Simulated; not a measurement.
# In3SbTe2: relaxation and properties

The task, for In3SbTe2: relax cell and atoms, see whether it has a gap, which orbitals make up the states near it and how charge is shared and compare with the cell as listed.

Method: DFT PBE, scalar-relativistic, plane waves, PAW.

### 1 The starting structure

Symmetry: P-3m1, No. 164, trigonal system. Conventional cell: a = 4.428 Å, b = 4.428 Å, c = 10.756 Å, α = 90.00°, β = 90.00°, γ = 120.00°. In (site symmetry -3m) has 6 Te at 3.15 Å as nearest neighbours. Around In (site symmetry 3m) lie 3 Sb at 3.06 Å and 3 Te at 3.15 Å. Sb (site symmetry -3m) is surrounded by 6 In at 3.06 Å. Te (site symmetry 3m) has 6 In at 3.15 Å as nearest neighbours.

Coordinates:

```cif
data_structure
_symmetry_space_group_name_H-M 'P-3m1'
_symmetry_Int_Tables_number 164
_cell_length_a 4.4281
_cell_length_b 4.4281
_cell_length_c 10.7564
_cell_angle_alpha 90.000
_cell_angle_beta 90.000
_cell_angle_gamma 120.000
_cell_volume 182.66
loop_
_atom_site_label
_atom_site_type_symbol
_atom_site_symmetry_multiplicity
_atom_site_Wyckoff_symbol
_atom_site_fract_x
_atom_site_fract_y
_atom_site_fract_z
_atom_site_occupancy
In1 In 1 b 0.00000 0.00000 0.50000 1
In2 In 2 d 0.33333 0.66667 0.15693 1
Sb1 Sb 1 a 0.00000 0.00000 0.00000 1
Te1 Te 2 d 0.33333 0.66667 0.67169 1
```

The structure comes from the Materials Project (structure only).

### 2 Quick check of gap, pressure and forces

The input, input.yaml:

```yaml
crystal:
  lattice:
    - [4.4280963236, 0.0, 0.0]
    - [-2.2140481618, 3.8348439066, 0.0]
    - [0.0, 0.0, 10.756447]
  atoms:
    - { symbol: In, position: [0.0, 0.0, 0.5] }
    - { symbol: In, position: [0.33333333, 0.66666667, 0.156926] }
    - { symbol: In, position: [0.66666667, 0.33333333, 0.843074] }
    - { symbol: Sb, position: [0.0, 0.0, 0.0] }
    - { symbol: Te, position: [0.33333333, 0.66666667, 0.671686] }
    - { symbol: Te, position: [0.66666667, 0.33333333, 0.328314] }
basis:
  ecutwfc: 420
kpoints:
  mp_grid: { grid: [6, 6, 2] }
hamiltonian:
  xc: pbe
scf:
  occupations: { method: gaussian, width: 0.1 }
output:
  forces: true
  stress: true
  eigenvalues: true
```

Started as:

```console
> dft run input.yaml --threads 1 --pin off --max-ram 2560MiB --backend cpu --events-out ev --progress --plain --runs-dir out
```

Output, shortened:

```text
[...]
SCF converged after 8 iterations
Free energy (F): -37239.131760 eV
[...]
E sigma→0 (E₀):  -37239.125362 eV
Entropy (-TS):   -0.012796 eV (-2.133 meV/atom)
Fermi energy:    9.012553 eV
[...]
--- Forces (eV/Å), atoms counted from 1 ---
  atom   1  In     0.00000000     0.00000000     0.00000000
  atom   2  In     0.00000000     0.00000000    -0.12364870
  atom   3  In     0.00000000    -0.00000000     0.12364870
  atom   4  Sb     0.00000000     0.00000000     0.00000000
  atom   5  Te     0.00000000    -0.00000000    -0.01473367
  atom   6  Te     0.00000000     0.00000000     0.01473367
[...]
--- Stress (GPa, compression-positive) ---
       -0.298370       0.000000       0.000000
        0.000000      -0.298370       0.000000
        0.000000       0.000000      -0.084408
  P = ⅓ Tr σ = -0.2270 GPa (-2.270 kbar)
--- Band table (eV; the first three rows and the last of 14) ---
[...]
```

It took 6.7 s on 1 thread of Arm Neoverse V2, shared host; peak memory 0.46 GiB.

Read-out: pressure -0.2 GPa, largest force 0.12 eV/Å, gap on this mesh none (metal). By this gap the next run takes a mesh of 9×9×4.

(Part 1 of 4 ends here.)
